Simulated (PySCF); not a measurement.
# trifluoroacetic acid (C₂HF₃O₂): NMR shifts and electronic excitations in gas and solvents

Aim: compute the NMR shifts and electronic excitations of trifluoroacetic acid (C₂HF₃O₂) (`O=C(O)C(F)(F)F`), and see what a dielectric continuum does where one was used.

Programs: PySCF 2.14.0, with density-fitted response routines of our own. Each step states its level of theory. These are calculated values for one molecule, in the gas phase or a continuum, unless marked as measured. Atoms are numbered from 0 throughout.

**What was measured.**

From University of Colorado NMR facility, 19F NMR Reference Standards: 19F shift of F4, F5, F6 against CFCl3 (phase not stated) -76.55 ppm.

NIST CCCBDB Release 22 (SRD 101), experimental dipoles reports, for the gas: dipole moment 2.28 D.

The results are compared with them further down.

### 1 The molecule as given

8 atoms, charge 0, multiplicity 1; geometry from: GFN2-xTB. The atoms were then displaced at random by about 0.01 Å, so the start is not that level's minimum.

Bonds of the start (Å): O0–C1 1.18, C1–O2 1.30, C1–C3 1.52, C3–F4 1.35, C3–F5 1.34, C3–F6 1.34, O2–H7 1.01.

### 2 Relaxing the molecule at PBE0-D3(BJ)/def2-TZVP

The job: settings as JSON, then the geometry in Å.

```
{"job": {"xc": "PBE0", "basis": "def2-TZVP", "d3": "d3bj", "grid": 2, "shake": 0.01, "kind": "geom"}, "charge": 0, "multiplicity": 1}
O      0.878600     1.262850    -0.848070
C      0.546240     0.318540    -0.228930
O      1.342860    -0.565530     0.303400
C     -0.892010    -0.073030     0.072440
F     -1.784510     0.784830    -0.465700
F     -1.210520    -1.279930    -0.421240
F     -1.140040    -0.119320     1.393340
H      2.314510    -0.347560     0.142300
```

Started as:

```console
$ OMP_NUM_THREADS=1 python probes_run.py task.json out
```

One launch serves the whole session: the jobs run in the order shown.

Output:

```text
step   0  E = -526.50841724  max force = 0.051336
step   1  E = -526.51128155  max force = 0.016617
step   2  E = -526.51347503  max force = 0.003753
step   3  E = -526.51370448  max force = 0.002176
step   4  E = -526.51366950  max force = 0.004402
step   5  E = -526.51375407  max force = 0.000470
step   6  E = -526.51375565  max force = 0.000299
optimisation converged
```

Wall time 97 s (1 thread of Arm Neoverse V2, shared host); peak memory 0.96 GiB.

Along the way:

| step | energy from step 0 (eV) | largest force component (eV/Å) |
| --- | --- | --- |
| 0 | 0.0000 | 2.6398 |
| 1 | -0.0779 | 0.8545 |
| 2 | -0.1376 | 0.1930 |
| 3 | -0.1439 | 0.1119 |
| 4 | -0.1429 | 0.2264 |
| 5 | -0.1452 | 0.0242 |
| 6 | -0.1453 | 0.0154 |

Close pairs (by a distance rule), those that changed most:

| bond | before (Å) | after (Å) | change (Å) |
| --- | --- | --- | --- |
| O2–H7 | 1.009 | 0.968 | -0.040 |
| C3–F4 | 1.350 | 1.320 | -0.030 |
| C1–C3 | 1.521 | 1.545 | +0.024 |
| C1–O2 | 1.304 | 1.328 | +0.024 |
| O0–C1 | 1.177 | 1.191 | +0.014 |
| C3–F6 | 1.345 | 1.332 | -0.013 |
| C3–F5 | 1.342 | 1.333 | -0.010 |

The next job starts from the end point, and lists it.

| at the end point | value |
| --- | --- |
| point group (found at 0.08 Å tolerance) | Cs |
| rotational constants (GHz, main isotopes) | 3.889, 2.507, 2.081 |
| dipole moment (D) | 2.22 |

### 3 Shielding tensors: PBE0/pcSseg-2

The job: settings as JSON, then the geometry in Å.

```
{"job": {"kind": "nmr", "xc": "PBE0", "basis": "pcSseg-2"}, "charge": 0, "multiplicity": 1}
O      0.819799     1.197773    -0.976741
C      0.531499     0.265315    -0.294697
O      1.358492    -0.671800     0.152877
C     -0.904803    -0.019105     0.198713
F     -1.729916     0.918703    -0.228222
F     -1.324184    -1.198334    -0.259059
F     -0.940653    -0.048345     1.529906
H      2.245383    -0.464144    -0.176014
```

Level: GIAO PBE0/pcSseg-2 NMR shielding, non-relativistic, gas phase.

Output:

```text
coarse grid: 8224 points
cycle   1  E = -526.2416816047  dE =  1.482e+00  |g| = 1.273e+00  |ddm| = 2.070e+00
cycle   2  E = -525.6046910561  dE =  6.370e-01  |g| = 2.334e+00  |ddm| = 1.559e+00
cycle   3  E = -526.4949198200  dE = -8.902e-01  |g| = 3.414e-01  |ddm| = 1.123e+00
cycle   4  E = -526.5128661784  dE = -1.795e-02  |g| = 1.364e-01  |ddm| = 2.040e-01
cycle   5  E = -526.5159698693  dE = -3.104e-03  |g| = 2.019e-02  |ddm| = 6.371e-02
cycle   6  E = -526.5160455981  dE = -7.573e-05  |g| = 5.685e-03  |ddm| = 1.525e-02
cycle   7  E = -526.5160510206  dE = -5.422e-06  |g| = 1.710e-03  |ddm| = 3.072e-03
final grid: 85016 points
cycle   8  E = -526.5054398618  dE = -7.599e-05  |g| = 9.960e-03  |ddm| = 2.934e-02
cycle   9  E = -526.5054008574  dE =  3.900e-05  |g| = 1.795e-02  |ddm| = 1.151e-02
cycle  10  E = -526.5054557154  dE = -5.486e-05  |g| = 2.047e-03  |ddm| = 8.032e-03
cycle  11  E = -526.5054564168  dE = -7.014e-07  |g| = 4.829e-04  |ddm| = 1.039e-03
cycle  12  E = -526.5054564551  dE = -3.824e-08  |g| = 6.874e-05  |ddm| = 1.925e-04
cycle  13  E = -526.5054564557  dE = -5.876e-10  |g| = 2.800e-05  |ddm| = 4.079e-05
converged SCF energy = -526.5054564557

GIAO shielding tensors (ppm)
atom      isotropic    diamagn.    paramagn.     s11        s22        s33       span
  0 O     -100.952     394.223    -495.175   -331.726   -260.060    288.929    620.655
  1 C       17.393     254.323    -236.930    -88.725     69.542     71.361    160.086
  2 O      134.750     387.742    -252.992    -23.146    178.852    248.544    271.690
  3 C       59.402     239.725    -180.324     41.418     58.876     77.911     36.494
  4 F      264.267     467.004    -202.737    191.573    268.048    333.179    141.605
  5 F      257.629     468.029    -210.400    176.781    250.893    345.214    168.433
  6 F      258.183     468.043    -209.860    177.639    251.688    345.221    167.582
  7 H       25.047      29.817      -4.770     20.363     21.630     33.150     12.787
```

Wall time 21 s (1 thread of Arm Neoverse V2, shared host); peak memory 1.1 GiB.

The references, computed at this level on geometries of the same kind, shield at (ppm): 1H TMS 31.52, 13C TMS 186.0, 19F CFCl3 174.3, 17O H2O 329.5. Their shielding less the atom's gives the shift. The references are single molecules in the gas phase, so shifts against H2O, NH3, PH3, H3PO4 or CFCl3 are not on the usual liquid scales and can be off by tens of ppm. Atoms listed in one row are averaged.

| atoms | environment | σ (ppm) | δ (ppm) | measured |
| --- | --- | --- | --- | --- |
| C1 | carboxylic acid carbon | 17.4 | 168.6 | – |
| C3 | CF3 carbon | 59.4 | 126.6 | – |
| H7 | hydrogen on an acid hydroxyl oxygen | 25.05 | 6.48 | – |
| O0 | carbonyl oxygen | -101.0 | 430.5 | – |
| O2 | acid hydroxyl oxygen | 134.7 | 194.8 | – |
| F4, F5, F6 | fluorine of a CF3 group | 260.0 | -85.7 | -76.5 |

Sources of the measured values: University of Colorado NMR facility, 19F NMR Reference Standards, against CFCl3.

Charges from the same density, by scheme (e):

| atoms | Mulliken | IAO | Hirshfeld | ESP fit |
| --- | --- | --- | --- | --- |
| O0 | -0.35 | -0.42 | -0.24 | -0.46 |
| C1 | 0.36 | 0.50 | 0.19 | 0.55 |
| O2 | -0.31 | -0.47 | -0.16 | -0.55 |
| C3 | 0.73 | 0.79 | 0.25 | 0.55 |
| F4, F5, F6 | -0.22 | -0.27 | -0.08 | -0.18 |

Mayer bond orders: O0–C1 2.02, C1–O2 1.18, C1–C3 0.91, C3–F4 1.07, C3–F5 1.04, C3–F6 1.04.

### 4 Shielding tensors: KT3/pcSseg-2

The job, as its differences from that of step 3:

```diff
@@ -1,2 +1,2 @@
-{"job": {"kind": "nmr", "xc": "PBE0", "basis": "pcSseg-2"}, "charge": 0, "multiplicity": 1}
+{"job": {"kind": "nmr", "xc": "KT3", "basis": "pcSseg-2", "pop": false}, "charge": 0, "multiplicity": 1}
 O      0.819799     1.197773    -0.976741
```

With the program's defaults for keys left out, this is: GIAO KT3/pcSseg-2 NMR shielding, non-relativistic, gas phase.

Output:

```text
coarse grid: 8224 points
cycle   1  E = -533.3258351911  dE =  1.488e+00  |g| = 1.525e+00  |ddm| = 2.059e+00
cycle   2  E = -531.6868321272  dE =  1.639e+00  |g| = 3.372e+00  |ddm| = 2.372e+00
cycle   3  E = -533.6169119519  dE = -1.930e+00  |g| = 6.562e-01  |ddm| = 1.992e+00
cycle   4  E = -533.6854652632  dE = -6.855e-02  |g| = 3.017e-01  |ddm| = 4.702e-01
cycle   5  E = -533.7014320811  dE = -1.597e-02  |g| = 6.774e-02  |ddm| = 1.706e-01
cycle   6  E = -533.7023838320  dE = -9.518e-04  |g| = 1.388e-02  |ddm| = 6.009e-02
cycle   7  E = -533.7024173485  dE = -3.352e-05  |g| = 5.827e-03  |ddm| = 8.521e-03
cycle   8  E = -533.7024226604  dE = -5.312e-06  |g| = 1.660e-03  |ddm| = 3.394e-03
final grid: 85016 points
cycle   9  E = -533.7033000521  dE = -4.628e-04  |g| = 3.298e-02  |ddm| = 1.072e-01
cycle  10  E = -533.7030048752  dE =  2.952e-04  |g| = 5.498e-02  |ddm| = 3.597e-02
cycle  11  E = -533.7034469104  dE = -4.420e-04  |g| = 3.876e-03  |ddm| = 2.362e-02
cycle  12  E = -533.7034487870  dE = -1.877e-06  |g| = 2.419e-03  |ddm| = 2.934e-03
cycle  13  E = -533.7034497952  dE = -1.008e-06  |g| = 6.318e-04  |ddm| = 1.338e-03
cycle  14  E = -533.7034498739  dE = -7.873e-08  |g| = 9.399e-05  |ddm| = 4.601e-04
cycle  15  E = -533.7034498754  dE = -1.503e-09  |g| = 4.056e-05  |ddm| = 6.400e-05
cycle  16  E = -533.7034498757  dE = -2.537e-10  |g| = 1.011e-05  |ddm| = 2.062e-05
converged SCF energy = -533.7034498757

GIAO shielding tensors (ppm)
atom      isotropic    diamagn.    paramagn.     s11        s22        s33       span
  0 O      -69.744     394.199    -463.943   -264.541   -215.656    270.967    535.508
  1 C       26.126     255.379    -229.254    -70.444     69.949     78.873    149.318
  2 O      130.648     386.686    -256.038    -14.860    165.702    241.104    255.964
  3 C       58.087     241.140    -183.053     38.451     58.434     77.376     38.925
  4 F      252.141     468.778    -216.637    181.644    249.790    324.988    143.344
  5 F      245.053     470.171    -225.118    166.137    233.230    335.793    169.657
  6 F      245.663     470.181    -224.518    167.030    234.093    335.865    168.835
  7 H       25.438      30.249      -4.810     20.767     22.659     32.889     12.122
```

Wall time 29 s (1 thread of Arm Neoverse V2, shared host); peak memory 0.94 GiB.

In short: δ C1 157.1, C3 125.2, O0 395.0, O2 194.6, H7 6.19 ppm.

### 5 NMR shieldings: wB97X-D/pcSseg-2

The job, as its differences from that of step 4:

```diff
@@ -1,2 +1,2 @@
-{"job": {"kind": "nmr", "xc": "KT3", "basis": "pcSseg-2", "pop": false}, "charge": 0, "multiplicity": 1}
+{"job": {"kind": "nmr", "xc": "wB97X-D", "basis": "pcSseg-2", "pop": false}, "charge": 0, "multiplicity": 1}
 O      0.819799     1.197773    -0.976741
```

Method: GIAO wB97X-D/pcSseg-2 NMR shielding, non-relativistic, gas phase.

Output:

```text
coarse grid: 8224 points
cycle   1  E = -526.5456484538  dE =  1.571e+00  |g| = 1.394e+00  |ddm| = 2.050e+00
cycle   2  E = -526.2786241338  dE =  2.670e-01  |g| = 1.968e+00  |ddm| = 1.388e+00
cycle   3  E = -526.8782195501  dE = -5.996e-01  |g| = 2.014e-01  |ddm| = 8.268e-01
cycle   4  E = -526.8835428141  dE = -5.323e-03  |g| = 1.030e-01  |ddm| = 1.147e-01
cycle   5  E = -526.8852428344  dE = -1.700e-03  |g| = 1.282e-02  |ddm| = 4.521e-02
cycle   6  E = -526.8852783179  dE = -3.548e-05  |g| = 3.552e-03  |ddm| = 1.041e-02
cycle   7  E = -526.8852819929  dE = -3.675e-06  |g| = 1.276e-03  |ddm| = 3.722e-03
final grid: 85016 points
cycle   8  E = -526.8734831346  dE = -1.797e-04  |g| = 1.075e-02  |ddm| = 4.257e-02
cycle   9  E = -526.8734850534  dE = -1.919e-06  |g| = 1.028e-02  |ddm| = 8.394e-03
cycle  10  E = -526.8734981725  dE = -1.312e-05  |g| = 8.507e-04  |ddm| = 3.370e-03
cycle  11  E = -526.8734982996  dE = -1.270e-07  |g| = 3.132e-04  |ddm| = 6.158e-04
cycle  12  E = -526.8734983211  dE = -2.156e-08  |g| = 4.566e-05  |ddm| = 2.916e-04
cycle  13  E = -526.8734983220  dE = -8.372e-10  |g| = 3.349e-05  |ddm| = 6.807e-05
cycle  14  E = -526.8734983222  dE = -2.309e-10  |g| = 1.081e-05  |ddm| = 3.117e-05
converged SCF energy = -526.8734983222

GIAO shielding tensors (ppm)
atom      isotropic    diamagn.    paramagn.     s11        s22        s33       span
  0 O     -102.452     393.551    -496.003   -337.338   -263.042    293.023    630.360
  1 C       16.138     253.889    -237.751    -91.104     68.697     70.821    161.924
  2 O      137.347     387.294    -249.947    -20.362    180.982    251.422    271.784
  3 C       59.255     239.622    -180.367     41.508     58.703     77.553     36.044
  4 F      267.929     466.749    -198.821    194.996    272.442    336.349    141.353
  5 F      261.502     467.602    -206.100    180.653    255.244    348.609    167.955
  6 F      262.035     467.613    -205.578    181.492    256.030    348.583    167.092
  7 H       25.131      29.867      -4.736     20.516     21.535     33.343     12.828
```

It took 26 s on 1 thread of Arm Neoverse V2, shared host; peak memory 1.1 GiB.

In short: δ C1 170.2, C3 127.0, O0 430.7, O2 190.9, H7 6.50 ppm.

### 6 Nuclear shieldings: B97-2/pcSseg-2

The job, as its differences from that of step 5:

```diff
@@ -1,2 +1,2 @@
-{"job": {"kind": "nmr", "xc": "wB97X-D", "basis": "pcSseg-2", "pop": false}, "charge": 0, "multiplicity": 1}
+{"job": {"kind": "nmr", "xc": "B97-2", "basis": "pcSseg-2", "pop": false}, "charge": 0, "multiplicity": 1}
 O      0.819799     1.197773    -0.976741
```

Level: GIAO B97-2/pcSseg-2 NMR shielding, non-relativistic, gas phase.

Output:

```text
coarse grid: 8224 points
cycle   1  E = -526.5732055276  dE =  1.478e+00  |g| = 1.332e+00  |ddm| = 2.068e+00
cycle   2  E = -525.8273687869  dE =  7.458e-01  |g| = 2.485e+00  |ddm| = 1.638e+00
cycle   3  E = -526.8431773851  dE = -1.016e+00  |g| = 3.786e-01  |ddm| = 1.213e+00
cycle   4  E = -526.8656760395  dE = -2.250e-02  |g| = 1.518e-01  |ddm| = 2.317e-01
cycle   5  E = -526.8695596989  dE = -3.884e-03  |g| = 2.423e-02  |ddm| = 7.266e-02
cycle   6  E = -526.8696730996  dE = -1.134e-04  |g| = 6.201e-03  |ddm| = 1.881e-02
cycle   7  E = -526.8696794728  dE = -6.373e-06  |g| = 1.955e-03  |ddm| = 3.342e-03
final grid: 85016 points
cycle   8  E = -526.8576825571  dE = -9.054e-05  |g| = 1.215e-02  |ddm| = 3.784e-02
cycle   9  E = -526.8576593172  dE =  2.324e-05  |g| = 1.722e-02  |ddm| = 1.056e-02
cycle  10  E = -526.8577011908  dE = -4.187e-05  |g| = 2.388e-03  |ddm| = 6.962e-03
cycle  11  E = -526.8577021749  dE = -9.841e-07  |g| = 4.998e-04  |ddm| = 1.211e-03
cycle  12  E = -526.8577022146  dE = -3.973e-08  |g| = 1.267e-04  |ddm| = 2.699e-04
cycle  13  E = -526.8577022176  dE = -2.996e-09  |g| = 1.918e-05  |ddm| = 8.315e-05
cycle  14  E = -526.8577022177  dE = -4.832e-11  |g| = 8.940e-06  |ddm| = 1.109e-05
converged SCF energy = -526.8577022177

GIAO shielding tensors (ppm)
atom      isotropic    diamagn.    paramagn.     s11        s22        s33       span
  0 O      -90.949     394.573    -485.523   -313.531   -247.668    288.351    601.882
  1 C       19.624     255.006    -235.382    -84.482     71.344     72.009    156.491
  2 O      136.229     387.907    -251.678    -18.364    179.215    247.836    266.199
  3 C       59.970     239.980    -180.009     42.105     59.474     78.332     36.227
  4 F      266.217     467.593    -201.376    194.258    268.922    335.472    141.214
  5 F      259.731     468.640    -208.909    179.817    252.422    346.953    167.136
  6 F      260.273     468.653    -208.380    180.648    253.200    346.970    166.322
  7 H       25.193      29.871      -4.678     20.573     21.772     33.234     12.662
```

Run time: 19 s. Hardware: 1 thread of Arm Neoverse V2, shared host; peak memory 1.1 GiB.

Key values: δ C1 165.8, C3 125.4, O0 418.6, O2 191.4, H7 6.44 ppm.

### 7 Nuclear shieldings: WP04/pcSseg-2 in chloroform

The job, as its differences from that of step 6:

```diff
@@ -1,2 +1,2 @@
-{"job": {"kind": "nmr", "xc": "B97-2", "basis": "pcSseg-2", "pop": false}, "charge": 0, "multiplicity": 1}
+{"job": {"kind": "nmr", "xc": "WP04", "basis": "pcSseg-2", "pop": false, "solvent": "chloroform"}, "charge": 0, "multiplicity": 1}
 O      0.819799     1.197773    -0.976741
```

With the program's defaults for keys left out, this is: GIAO WP04/pcSseg-2 NMR shielding, non-relativistic, IEF-PCM chloroform.

Output:

```text
coarse grid: 8224 points
cycle   1  E = -536.1065811623  dE =  1.555e+00  |g| = 1.831e+00  |ddm| = 2.052e+00
cycle   2  E = -534.5430979219  dE =  1.563e+00  |g| = 3.542e+00  |ddm| = 2.155e+00
cycle   3  E = -536.5572388861  dE = -2.014e+00  |g| = 5.399e-01  |ddm| = 1.736e+00
cycle   4  E = -536.5944074789  dE = -3.717e-02  |g| = 3.161e-01  |ddm| = 3.621e-01
cycle   5  E = -536.6107821352  dE = -1.637e-02  |g| = 6.202e-02  |ddm| = 1.436e-01
cycle   6  E = -536.6115306546  dE = -7.485e-04  |g| = 1.042e-02  |ddm| = 4.044e-02
cycle   7  E = -536.6115463364  dE = -1.568e-05  |g| = 4.335e-03  |ddm| = 4.853e-03
cycle   8  E = -536.6115492998  dE = -2.963e-06  |g| = 9.322e-04  |ddm| = 1.956e-03
final grid: 85016 points
cycle   9  E = -536.5941804608  dE = -1.285e-04  |g| = 5.881e-03  |ddm| = 3.686e-02
cycle  10  E = -536.5941641933  dE =  1.627e-05  |g| = 1.140e-02  |ddm| = 6.467e-03
cycle  11  E = -536.5941853662  dE = -2.117e-05  |g| = 1.636e-03  |ddm| = 4.808e-03
cycle  12  E = -536.5941857592  dE = -3.930e-07  |g| = 6.651e-04  |ddm| = 8.995e-04
cycle  13  E = -536.5941858259  dE = -6.662e-08  |g| = 1.092e-04  |ddm| = 2.576e-04
cycle  14  E = -536.5941858275  dE = -1.623e-09  |g| = 4.362e-05  |ddm| = 5.980e-05
cycle  15  E = -536.5941858278  dE = -2.898e-10  |g| = 1.021e-05  |ddm| = 1.963e-05
converged SCF energy = -536.5941858278

GIAO shielding tensors (ppm)
atom      isotropic    diamagn.    paramagn.     s11        s22        s33       span
  0 O      -92.333     394.460    -486.793   -307.778   -254.957    285.735    593.513
  1 C        4.535     253.172    -248.637   -102.050     56.481     59.175    161.225
  2 O      120.138     389.146    -269.009    -50.944    181.876    229.481    280.425
  3 C       43.437     240.400    -196.963     26.044     42.600     61.666     35.623
  4 F      264.656     470.326    -205.670    187.324    262.633    344.012    156.688
  5 F      256.372     471.418    -215.046    171.261    244.303    353.553    182.292
  6 F      256.889     471.412    -214.524    172.071    245.008    353.587    181.516
  7 H       24.097      28.762      -4.665     19.893     20.214     32.184     12.291
```

Run time: 20 s. Hardware: 1 thread of Arm Neoverse V2, shared host; peak memory 1.1 GiB.

Key values: δ C1 170.6, C3 131.7, O0 415.7, O2 203.3, H7 7.77 ppm.

### 8 Shielding tensors: wB97X-D/pcSseg-2 in chloroform

The job, as its differences from that of step 7:

```diff
@@ -1,2 +1,2 @@
-{"job": {"kind": "nmr", "xc": "WP04", "basis": "pcSseg-2", "pop": false, "solvent": "chloroform"}, "charge": 0, "multiplicity": 1}
+{"job": {"kind": "nmr", "xc": "wB97X-D", "basis": "pcSseg-2", "pop": false, "solvent": "chloroform"}, "charge": 0, "multiplicity": 1}
 O      0.819799     1.197773    -0.976741
```

With the program's defaults for keys left out, this is: GIAO wB97X-D/pcSseg-2 NMR shielding, non-relativistic, IEF-PCM chloroform.

Output:

```text
coarse grid: 8224 points
cycle   1  E = -526.5626173832  dE =  1.554e+00  |g| = 1.377e+00  |ddm| = 2.050e+00
cycle   2  E = -526.3414958561  dE =  2.211e-01  |g| = 1.883e+00  |ddm| = 1.290e+00
cycle   3  E = -526.8882301399  dE = -5.467e-01  |g| = 1.604e-01  |ddm| = 7.494e-01
cycle   4  E = -526.8912792890  dE = -3.049e-03  |g| = 9.448e-02  |ddm| = 9.281e-02
cycle   5  E = -526.8927026874  dE = -1.423e-03  |g| = 1.160e-02  |ddm| = 4.014e-02
cycle   6  E = -526.8927317454  dE = -2.906e-05  |g| = 3.272e-03  |ddm| = 9.516e-03
cycle   7  E = -526.8927348164  dE = -3.071e-06  |g| = 1.124e-03  |ddm| = 3.338e-03
final grid: 85016 points
cycle   8  E = -526.8808928994  dE = -1.790e-04  |g| = 1.072e-02  |ddm| = 4.265e-02
cycle   9  E = -526.8808949691  dE = -2.070e-06  |g| = 1.023e-02  |ddm| = 8.388e-03
cycle  10  E = -526.8809078772  dE = -1.291e-05  |g| = 8.257e-04  |ddm| = 3.318e-03
cycle  11  E = -526.8809080006  dE = -1.234e-07  |g| = 3.072e-04  |ddm| = 5.830e-04
cycle  12  E = -526.8809080218  dE = -2.125e-08  |g| = 4.633e-05  |ddm| = 2.877e-04
cycle  13  E = -526.8809080227  dE = -8.573e-10  |g| = 3.590e-05  |ddm| = 6.601e-05
cycle  14  E = -526.8809080229  dE = -2.517e-10  |g| = 1.098e-05  |ddm| = 2.878e-05
converged SCF energy = -526.8809080229

GIAO shielding tensors (ppm)
atom      isotropic    diamagn.    paramagn.     s11        s22        s33       span
  0 O      -85.379     394.639    -480.017   -313.549   -241.557    298.970    612.519
  1 C       14.908     253.232    -238.324    -89.081     63.243     70.561    159.641
  2 O      134.520     388.043    -253.522    -33.321    192.414    244.468    277.790
  3 C       59.250     239.457    -180.207     41.991     58.671     77.089     35.098
  4 F      270.781     467.059    -196.278    197.273    276.541    338.529    141.256
  5 F      262.656     467.750    -205.093    181.484    256.677    349.807    168.323
  6 F      263.171     467.761    -204.590    182.318    257.412    349.783    167.466
  7 H       24.150      29.030      -4.880     19.615     20.168     32.666     13.051
```

Wall time 26 s (1 thread of Arm Neoverse V2, shared host); peak memory 1.2 GiB.

Key values: δ C1 172.2, C3 127.9, O0 420.5, O2 200.6, H7 7.46 ppm.

(Part 1 of 2 ends here.)
